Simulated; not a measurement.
# CH3NSSe: a spread of methods and bases

How do the results and run time of CH3NSSe respond when the settings are drawn wide?

Program: an electronic-structure code, Gaussian basis. Level of theory: the settings change from run to run. These are calculated values, not measurements.

## 1. The relaxed structure

The structure was relaxed beforehand with PBE0-D4 in a triple-zeta def2 set.

SMILES `NC(=S)[SeH]`, 7 atoms, charge 0, spin multiplicity 1.

Atoms are counted from 1 here; the program's logs count them from 0.

Bond lengths: N1–C2 1.339 Å, N1–H5 1.006 Å, N1–H6 1.005 Å, C2–S3 1.633 Å, C2–Se4 1.923 Å, Se4–H7 1.462 Å. Angles: C2–N1–H5 118.1°, C2–N1–H6 122.9°, H5–N1–H6 119.0°, N1–C2–S3 124.3°, N1–C2–Se4 111.6°, S3–C2–Se4 124.2°, C2–Se4–H7 92.6°.

## 2. B3LYP/x2c-TZVPPall

Options: density fitting with cc-pVTZ-jkfit, D3(BJ) with three-body dispersion, high accuracy.

in.yaml

```yaml
crystal:
  periodic: [false, false, false]
  atoms:
    - {symbol: N, position_ang: [-0.827264, 0.434311, 0.690773]}
    - {symbol: C, position_ang: [0.192400, -0.221557, 0.122412]}
    - {symbol: S, position_ang: [1.108831, -1.335826, 0.887053]}
    - {symbol: Se, position_ang: [0.443985, 0.313186, -1.707588]}
    - {symbol: H, position_ang: [-1.046144, 0.228970, 1.651481]}
    - {symbol: H, position_ang: [-1.380463, 1.114924, 0.199224]}
    - {symbol: H, position_ang: [1.569955, -0.602007, -1.889056]}
basis:
  gaussian: {orbitals: x2c-TZVPPall, fitting: {mean_field: cc-pVTZ-jkfit}}
hamiltonian: {xc: {name: B3LYP}, dispersion: d3bjatm}
accuracy: high
output: {forces: true}
```

Run with:

```sh
dft run in.yaml --threads 2 --pin off --events-out ev --progress --plain --max-ram 4352MiB
```

The program printed, shortened:

```text
Functional definition: B3LYP
  name "B3LYP"
  cite "Stephens, Devlin, Chabalowski & Frisch, J. Phys. Chem. 98, 11623 (1994) doi:10.1021/j100096a001"
  cite "Becke, Phys. Rev. A 38, 3098 (1988) doi:10.1103/PhysRevA.38.3098"
  cite "Lee, Yang & Parr, Phys. Rev. B 37, 785 (1988) doi:10.1103/PhysRevB.37.785"
  cite "Vosko, Wilk & Nusair, Can. J. Phys. 58, 1200 (1980) doi:10.1139/p80-159"
[...]
576 factors; integrals over basis functions are off by at most 1.3e0 eV
[...]
mean field -79565.70806511 eV, -2923.9858398187 hartree, gradient 6.3e-8 eV, S^2 0.000000; 0 other end points of the search recorded, 0 dependent functions left out
[...]
reference -79565.70810160 eV, -2923.9858411597 hartree; 33, 33 occupied and 161, 161 virtual orbitals, 576 factors
Total energy: -79566.06027306 eV, -2923.9987832222 hartree
Relativity: scalar
Atom 0 at    -0.827264     0.434311     0.690773 Å, force    -0.194387     0.126663     0.104382 eV/Å
Atom 1 at     0.192400    -0.221557     0.122412 Å, force     0.074162    -0.094326     0.070697 eV/Å
Atom 2 at     1.108831    -1.335826     0.887053 Å, force     0.129811    -0.172609     0.144083 eV/Å
Atom 3 at     0.443985     0.313186    -1.707588 Å, force     0.029106     0.107894    -0.325037 eV/Å
Atom 4 at    -1.046144     0.228970     1.651481 Å, force    -0.021332     0.022123    -0.008463 eV/Å
Atom 5 at    -1.380463     1.114924     0.199224 Å, force    -0.015561     0.004348     0.023301 eV/Å
Atom 6 at     1.569955    -0.602007    -1.889056 Å, force    -0.001800     0.005907    -0.008963 eV/Å
Dipole moment:    -0.495426     0.468350    -0.092398 e Å
```

Wall time 8 s (2 threads of Arm Neoverse V1, shared host); peak memory 0.35 GiB.

Largest force 0.344 eV/Å, dipole 3.30 D.

## 3. revPBE/def2-TZVPD

Set apart from the defaults: D4 dispersion.

Edit in.yaml of step 2 so:

```diff
@@ -11,5 +11,3 @@
 basis:
-  gaussian: {orbitals: x2c-TZVPPall, fitting: {mean_field: cc-pVTZ-jkfit}}
-hamiltonian: {xc: {name: B3LYP}, dispersion: d3bjatm}
-accuracy: high
-output: {forces: true}
+  gaussian: {orbitals: def2-TZVPD}
+hamiltonian: {xc: {name: revPBE}, dispersion: d4}
```

The command is unchanged.

The program printed:

```text
Functional definition: revPBE
  name "revPBE"
  cite "Zhang & Yang, Phys. Rev. Lett. 80, 890 (1998) doi:10.1103/PhysRevLett.80.890"
  cite "Perdew, Burke & Ernzerhof, Phys. Rev. Lett. 77, 3865 (1996) doi:10.1103/PhysRevLett.77.3865"
  parameter kappa = 1.245
  parameter beta = 0.06672455060314922
  exchange = pbe_x(kappa = kappa, mu = beta*pi^2/3)
  correlation = pbe_c(beta = beta)
1222 factors; their error is unknown
mean field evaluation 1: about -78743.4192 eV, gradient 7.2e1 eV
mean field evaluation 2: about -78650.0000 eV, gradient 1.7e2 eV
mean field evaluation 4: about -78753.5059 eV, gradient 1.7e1 eV
mean field evaluation 8: about -78754.2782 eV, gradient 4.2e-1 eV
mean field evaluation 16: about -78754.2553 eV, gradient 2.0e-4 eV
mean field -78754.25528110 eV, -2894.1655000290 hartree, gradient 7.9e-5 eV, S^2 0.000000; 0 other end points of the search recorded, 0 dependent functions left out
reference -78754.25536269 eV, -2894.1655030272 hartree; 33, 33 occupied and 171, 171 virtual orbitals, 1222 factors
Total energy: -78754.81848820 eV, -2894.1861975082 hartree
```

Run time: 3.7 s. Hardware: 2 threads of Arm Neoverse V1, shared host; peak memory 0.27 GiB.

## 4. PBE0-DH/def2-SVPD

This run has the search for lower states set to full.

Edit in.yaml of step 3 so:

```diff
@@ -11,3 +11,5 @@
 basis:
-  gaussian: {orbitals: def2-TZVPD}
-hamiltonian: {xc: {name: revPBE}, dispersion: d4}
+  gaussian: {orbitals: def2-SVPD}
+hamiltonian: {xc: {name: PBE0-DH}}
+scf: {lower_state_search: full}
+output: {forces: true}
```

Launched as before.

The program printed, shortened:

```text
Functional definition: PBE0-DH
  name "PBE0-DH"
  cite "Brémond & Adamo, J. Chem. Phys. 135, 024106 (2011) doi:10.1063/1.3604569"
  cite "Perdew, Burke & Ernzerhof, Phys. Rev. Lett. 77, 3865 (1996) doi:10.1103/PhysRevLett.77.3865"
[...]
1271 factors; integrals over basis functions are off by at most 9.2e-4 eV
[...]
mean field -78727.04994558 eV, -2893.1657223889 hartree, gradient 7.0e-6 eV, S^2 0.000000; 0 other end points of the search recorded, 0 dependent functions left out
16 core orbitals not correlated: weight in the atoms' cores, before any rotation towards them, 1.000 or more for the frozen orbitals, at most 0.000 for the correlated occupied ones
reference -78727.04997632 eV, -2893.1657235185 hartree; 17, 17 occupied and 99, 99 virtual orbitals, 1271 factors
second order -23.73407221 eV of doubles, -0.00000000 eV of singles
[...]
Total energy: -78730.01673534 eV, -2893.2747499018 hartree
Atom 0 at    -0.827264     0.434311     0.690773 Å, force     0.075101    -0.061717    -0.012385 eV/Å
Atom 1 at     0.192400    -0.221557     0.122412 Å, force    -0.144305     0.231176    -0.254427 eV/Å
Atom 2 at     1.108831    -1.335826     0.887053 Å, force     0.146122    -0.170528     0.104255 eV/Å
Atom 3 at     0.443985     0.313186    -1.707588 Å, force     0.095053    -0.130352     0.111681 eV/Å
Atom 4 at    -1.046144     0.228970     1.651481 Å, force    -0.046781     0.018704     0.054716 eV/Å
Atom 5 at    -1.380463     1.114924     0.199224 Å, force    -0.045838     0.040959    -0.000616 eV/Å
Atom 6 at     1.569955    -0.602007    -1.889056 Å, force    -0.079351     0.071757    -0.003223 eV/Å
Dipole moment:    -0.501913     0.479224    -0.105311 e Å
```

Wall time 12 s (2 threads of Arm Neoverse V1, shared host); peak memory 0.48 GiB.

Largest force 0.373 eV/Å, dipole 3.37 D.

## 5. LC-wPBE/cc-pVDZ

This run has relativity set to none.

Edit in.yaml of step 4 so:

```diff
@@ -11,5 +11,3 @@
 basis:
-  gaussian: {orbitals: def2-SVPD}
-hamiltonian: {xc: {name: PBE0-DH}}
-scf: {lower_state_search: full}
-output: {forces: true}
+  gaussian: {orbitals: cc-pVDZ}
+hamiltonian: {xc: {name: LC-wPBE}, pseudopotentials: {relativity: none}}
```

The command is unchanged.

The program printed, shortened:

```text
Functional definition: LC-wPBE
  name "LC-wPBE"
  cite "Vydrov & Scuseria, J. Chem. Phys. 125, 234109 (2006) doi:10.1063/1.2409292"
  cite "Heyd & Scuseria, J. Chem. Phys. 120, 7274 (2004) doi:10.1063/1.1668634"
  cite "Ernzerhof & Perdew, J. Chem. Phys. 109, 3313 (1998) doi:10.1063/1.476928"
  cite "Perdew, Burke & Ernzerhof, Phys. Rev. Lett. 77, 3865 (1996) doi:10.1103/PhysRevLett.77.3865"
  parent pbe
[...]
1187 factors; their error is unknown
318 factors; integrals over basis functions are off by at most 1.4e-5 eV
[...]
mean field -78746.14406053 eV, -2893.8674181709 hartree, gradient 3.4e-5 eV, S^2 0.000000; 0 other end points of the search recorded, 0 dependent functions left out
reference -78746.14406053 eV, -2893.8674181711 hartree; 33, 33 occupied and 55, 55 virtual orbitals, 1187 factors
Total energy: -78746.14406053 eV, -2893.8674181711 hartree
```

Run time: 1.9 s. Hardware: 2 threads of Arm Neoverse V1, shared host.

## 6. BHLYP/def2-mTZVP

This run has D3(BJ) dispersion, high accuracy.

Edit in.yaml of step 5 so:

```diff
@@ -11,3 +11,5 @@
 basis:
-  gaussian: {orbitals: cc-pVDZ}
-hamiltonian: {xc: {name: LC-wPBE}, pseudopotentials: {relativity: none}}
+  gaussian: {orbitals: def2-mTZVP}
+hamiltonian: {xc: {name: BHLYP}, dispersion: d3bj}
+accuracy: high
+output: {forces: true}
```

Launched as before.

The program printed, shortened:

```text
Functional definition: BHLYP
  name "BHLYP"
  cite "Becke, J. Chem. Phys. 98, 1372 (1993) doi:10.1063/1.464304"
  cite "Becke, Phys. Rev. A 38, 3098 (1988) doi:10.1103/PhysRevA.38.3098"
  cite "Lee, Yang & Parr, Phys. Rev. B 37, 785 (1988) doi:10.1103/PhysRevB.37.785"
[...]
2012 factors; integrals over basis functions are off by at most 4.5e-9 eV
[...]
mean field -78759.27148943 eV, -2894.3498422849 hartree, gradient 9.7e-8 eV, S^2 0.000000; 0 other end points of the search recorded, 0 dependent functions left out
[...]
reference -78759.27151438 eV, -2894.3498432017 hartree; 33, 33 occupied and 72, 72 virtual orbitals, 2012 factors
Total energy: -78759.56196674 eV, -2894.3605171292 hartree
Atom 0 at    -0.827264     0.434311     0.690773 Å, force     0.095858    -0.079847    -0.010903 eV/Å
Atom 1 at     0.192400    -0.221557     0.122412 Å, force    -0.405917     0.358235    -0.011253 eV/Å
Atom 2 at     1.108831    -1.335826     0.887053 Å, force     0.139546    -0.183575     0.150481 eV/Å
Atom 3 at     0.443985     0.313186    -1.707588 Å, force     0.098181    -0.080293    -0.015928 eV/Å
Atom 4 at    -1.046144     0.228970     1.651481 Å, force     0.012622     0.095308    -0.258575 eV/Å
Atom 5 at    -1.380463     1.114924     0.199224 Å, force     0.120988    -0.178595     0.180746 eV/Å
Atom 6 at     1.569955    -0.602007    -1.889056 Å, force    -0.061278     0.068768    -0.034569 eV/Å
Dipole moment:    -0.512187     0.493960    -0.120279 e Å
```

Wall time 7.5 s (2 threads of Arm Neoverse V1, shared host); peak memory 0.42 GiB.

Largest force 0.542 eV/Å, dipole 3.47 D.

## 7. PBE/6-31G

Options: unrestricted orbitals.

Edit in.yaml of step 6 so:

```diff
@@ -11,5 +11,4 @@
 basis:
-  gaussian: {orbitals: def2-mTZVP}
-hamiltonian: {xc: {name: BHLYP}, dispersion: d3bj}
-accuracy: high
-output: {forces: true}
+  gaussian: {orbitals: 6-31G}
+magnetization: {spin_polarized: true, initial_magnetization: 0}
+hamiltonian: {xc: {name: PBE}}
```

The command is unchanged.

The program printed:

```text
Functional definition: PBE
  name "PBE"
  cite "Perdew, Burke & Ernzerhof, Phys. Rev. Lett. 77, 3865 (1996) doi:10.1103/PhysRevLett.77.3865"
  parent pbe
  parameter kappa = 0.804
  parameter beta = 0.06672455060314922
  exchange = pbe_x(kappa = kappa, mu = beta*pi^2/3)
  correlation = pbe_c(beta = beta)
745 factors; integrals over basis functions are off by at most 3.5e-4 eV
mean field evaluation 1: about -78726.0937 eV, gradient 3.5e1 eV
mean field evaluation 2: about -78711.7603 eV, gradient 6.2e1 eV
mean field evaluation 4: about -78731.0441 eV, gradient 6.5e0 eV
mean field evaluation 8: about -78731.3245 eV, gradient 2.7e-1 eV
mean field -78731.32473529 eV, -2893.3228180132 hartree, gradient 2.1e-5 eV, S^2 0.000000; 0 other end points of the search recorded, 0 dependent functions left out
reference -78731.32476621 eV, -2893.3228191496 hartree; 33, 33 occupied and 33, 33 virtual orbitals, 745 factors
Total energy: -78731.32476621 eV, -2893.3228191496 hartree
```

Run time: 1.6 s. Hardware: 2 threads of Arm Neoverse V1, shared host.

⟨S²⟩ 0.000.

## 8. CCSD/x2c-TZVPPall

Options: high accuracy.

Edit in.yaml of step 7 so:

```diff
@@ -11,4 +11,5 @@
 basis:
-  gaussian: {orbitals: 6-31G}
-magnetization: {spin_polarized: true, initial_magnetization: 0}
-hamiltonian: {xc: {name: PBE}}
+  gaussian: {orbitals: x2c-TZVPPall}
+hamiltonian: {xc: {name: HF}}
+correlation: {method: ccsd}
+accuracy: high
```

The command is unchanged.

The program printed, shortened:

```text
Functional definition: HF
  name "HF"
  cite "Fock, Z. Phys. 61, 126 (1930) doi:10.1007/BF01340294"
  parent pbe
[...]
3232 factors; integrals over basis functions are off by at most 4.8e-9 eV
[...]
mean field -79480.54574143 eV, -2920.8561821487 hartree, gradient 5.0e-8 eV, S^2 0.000000; 0 other end points of the search recorded, 0 dependent functions left out
16 core orbitals not correlated: weight in the atoms' cores, before any rotation towards them, 1.000 or more for the frozen orbitals, at most 0.000 for the correlated occupied ones
reference -79480.54574143 eV, -2920.8561821487 hartree; 17, 17 occupied and 161, 161 virtual orbitals, 3232 factors
second order -22.38380473 eV of doubles, -0.00000000 eV of singles
cycle   1  -22.21677600 eV  change    1.7e-1 eV  update   1.2e-1
[...]
cycle  23  -22.96029334 eV  change   -4.2e-9 eV  update   3.2e-9
Total energy: -79503.50603477 eV, -2921.6999573659 hartree
Relativity: scalar
```

It took 7.5 min on 2 threads of Arm Neoverse V1, shared host; peak memory 3.8 GiB.

T1 0.015.

## 9. HSE06/def2-TZVPD

This run has a grid of angular degree 11, a point charge of 0.50 e beside it, D3(BJ) with three-body dispersion.

Edit in.yaml of step 8 so:

```diff
@@ -11,5 +11,4 @@
 basis:
-  gaussian: {orbitals: x2c-TZVPPall}
-hamiltonian: {xc: {name: HF}}
-correlation: {method: ccsd}
-accuracy: high
+  gaussian: {orbitals: def2-TZVPD, final_grid: {core_spheres: 5, valence_spheres: 4, degree: 11}, point_charges: [{charge: 0.50, position_ang: [5.600, -0.916, -0.868]}]}
+hamiltonian: {xc: {name: HSE06}, dispersion: d3bjatm}
+output: {forces: true}
```

The command is unchanged.

The program printed, shortened:

```text
Functional definition: HSE06
  name "HSE06"
  cite "Heyd, Scuseria & Ernzerhof, J. Chem. Phys. 118, 8207 (2003) doi:10.1063/1.1564060"
  cite "Krukau, Vydrov, Izmaylov & Scuseria, J. Chem. Phys. 125, 224106 (2006) doi:10.1063/1.2404663"
  cite "Heyd & Scuseria, J. Chem. Phys. 120, 7274 (2004) doi:10.1063/1.1668634"
  cite "Ernzerhof & Perdew, J. Chem. Phys. 109, 3313 (1998) doi:10.1063/1.476928"
  cite "Perdew, Burke & Ernzerhof, Phys. Rev. Lett. 77, 3865 (1996) doi:10.1103/PhysRevLett.77.3865"
  parent pbe
[...]
  # The whole range is PBE's own exchange, as in plane waves. The composition of these papers is wPBEh.
[...]
1274 factors; their error is unknown
119 factors; integrals over basis functions are off by at most 1.2e-5 eV
[...]
mean field -78747.64912298 eV, -2893.9227281957 hartree, gradient 6.2e-5 eV, S^2 0.000000; 0 other end points of the search recorded, 0 dependent functions left out
[...]
reference -78747.64918140 eV, -2893.9227303428 hartree; 33, 33 occupied and 171, 171 virtual orbitals, 1274 factors
Total energy: -78747.78377168 eV, -2893.9276764442 hartree
Atom 0 at    -0.827264     0.434311     0.690773 Å, force     0.231713    -0.115700    -0.234227 eV/Å
Atom 1 at     0.192400    -0.221557     0.122412 Å, force    -0.259141     0.275235     0.020431 eV/Å
Atom 2 at     1.108831    -1.335826     0.887053 Å, force     0.252751    -0.185164     0.045634 eV/Å
Atom 3 at     0.443985     0.313186    -1.707588 Å, force     0.008884    -0.004272     0.037341 eV/Å
Atom 4 at    -1.046144     0.228970     1.651481 Å, force    -0.098273     0.039152     0.091542 eV/Å
Atom 5 at    -1.380463     1.114924     0.199224 Å, force    -0.031938     0.002050     0.026008 eV/Å
Atom 6 at     1.569955    -0.602007    -1.889056 Å, force    -0.056792    -0.002020    -0.027156 eV/Å
Dipole moment:    -0.668230     0.510240    -0.072926 e Å
```

Wall time 6 s (2 threads of Arm Neoverse V1, shared host); peak memory 0.6 GiB.

Largest force 0.379 eV/Å, dipole 4.05 D.

## 10. revPBE/STO-3G

Edit in.yaml of step 9 so:

```diff
@@ -11,4 +11,4 @@
 basis:
-  gaussian: {orbitals: def2-TZVPD, final_grid: {core_spheres: 5, valence_spheres: 4, degree: 11}, point_charges: [{charge: 0.50, position_ang: [5.600, -0.916, -0.868]}]}
-hamiltonian: {xc: {name: HSE06}, dispersion: d3bjatm}
+  gaussian: {orbitals: STO-3G}
+hamiltonian: {xc: {name: revPBE}}
 output: {forces: true}
```

Launched as before.

The program printed, shortened:

```text
Functional definition: revPBE
  name "revPBE"
  cite "Zhang & Yang, Phys. Rev. Lett. 80, 890 (1998) doi:10.1103/PhysRevLett.80.890"
  cite "Perdew, Burke & Ernzerhof, Phys. Rev. Lett. 77, 3865 (1996) doi:10.1103/PhysRevLett.77.3865"
[...]
459 factors; integrals over basis functions are off by at most 3.4e-5 eV
[...]
mean field -77872.98382357 eV, -2861.7793713119 hartree, gradient 4.7e-5 eV, S^2 0.000000; 0 other end points of the search recorded, 0 dependent functions left out
[...]
reference -77872.98384889 eV, -2861.7793722423 hartree; 33, 33 occupied and 7, 7 virtual orbitals, 459 factors
Total energy: -77872.98384889 eV, -2861.7793722423 hartree
Atom 0 at    -0.827264     0.434311     0.690773 Å, force    -1.371887     0.923937     0.693473 eV/Å
Atom 1 at     0.192400    -0.221557     0.122412 Å, force     3.274195    -2.527851    -0.801460 eV/Å
Atom 2 at     1.108831    -1.335826     0.887053 Å, force     0.112146    -0.246557     0.361056 eV/Å
Atom 3 at     0.443985     0.313186    -1.707588 Å, force    -0.265076     0.749231    -1.257321 eV/Å
Atom 4 at    -1.046144     0.228970     1.651481 Å, force    -0.650205    -0.243389     1.962532 eV/Å
Atom 5 at    -1.380463     1.114924     0.199224 Å, force    -1.323418     1.521018    -0.910886 eV/Å
Atom 6 at     1.569955    -0.602007    -1.889056 Å, force     0.224245    -0.176389    -0.047394 eV/Å
Dipole moment:    -0.331635     0.241851     0.108542 e Å
```

It took 0.8 s on 2 threads of Arm Neoverse V1, shared host.

Largest force 4.213 eV/Å, dipole 2.04 D.

## 11. The runs in one table

```
             level  charge  multiplicity               geometry  functions  energy (eV)     time
B3LYP/x2c-TZVPPall       0             1                relaxed        194   -79566.060      8 s
 revPBE/def2-TZVPD       0             1                relaxed        204   -78754.818    3.7 s
 PBE0-DH/def2-SVPD       0             1                relaxed        132   -78730.017     12 s
   LC-wPBE/cc-pVDZ       0             1                relaxed         88   -78746.144    1.9 s
  BHLYP/def2-mTZVP       0             1                relaxed        105   -78759.562    7.5 s
         PBE/6-31G       0             1                relaxed         66   -78731.325    1.6 s
 CCSD/x2c-TZVPPall       0             1                relaxed        194   -79503.506  7.5 min
  HSE06/def2-TZVPD       0             1  relaxed, point charge        204   -78747.784      6 s
     revPBE/STO-3G       0             1                relaxed         40   -77872.984    0.8 s
```

## 12. What came out

| quantity | value |
| --- | --- |
| runs | 9 |
| quickest | revPBE/STO-3G, 0.8 s |
| slowest | CCSD/x2c-TZVPPall, 7.5 min |
| spread of total energies, same state and geometry | 1693.1 eV |
| dipole, same state and geometry | 2.04 to 3.47 D |

Run time spans a factor of 561, from revPBE/STO-3G to CCSD/x2c-TZVPPall. The jobs differ in tasks and options as well as level. The totals spread over 1693 eV; they can't be compared across methods or bases. Some of these runs are scalar-relativistic and others not, which shifts the totals of all-electron atoms past neon by eV; core potentials, where a basis has them, take the core out of the total altogether. At the PBE0-D4/def2-TZVP geometry and in the same state, runs without warnings or point charges leave forces up to 4.21 eV/Å (revPBE/STO-3G). At that geometry and state the dipole changes by 70 % between the lowest and highest value.
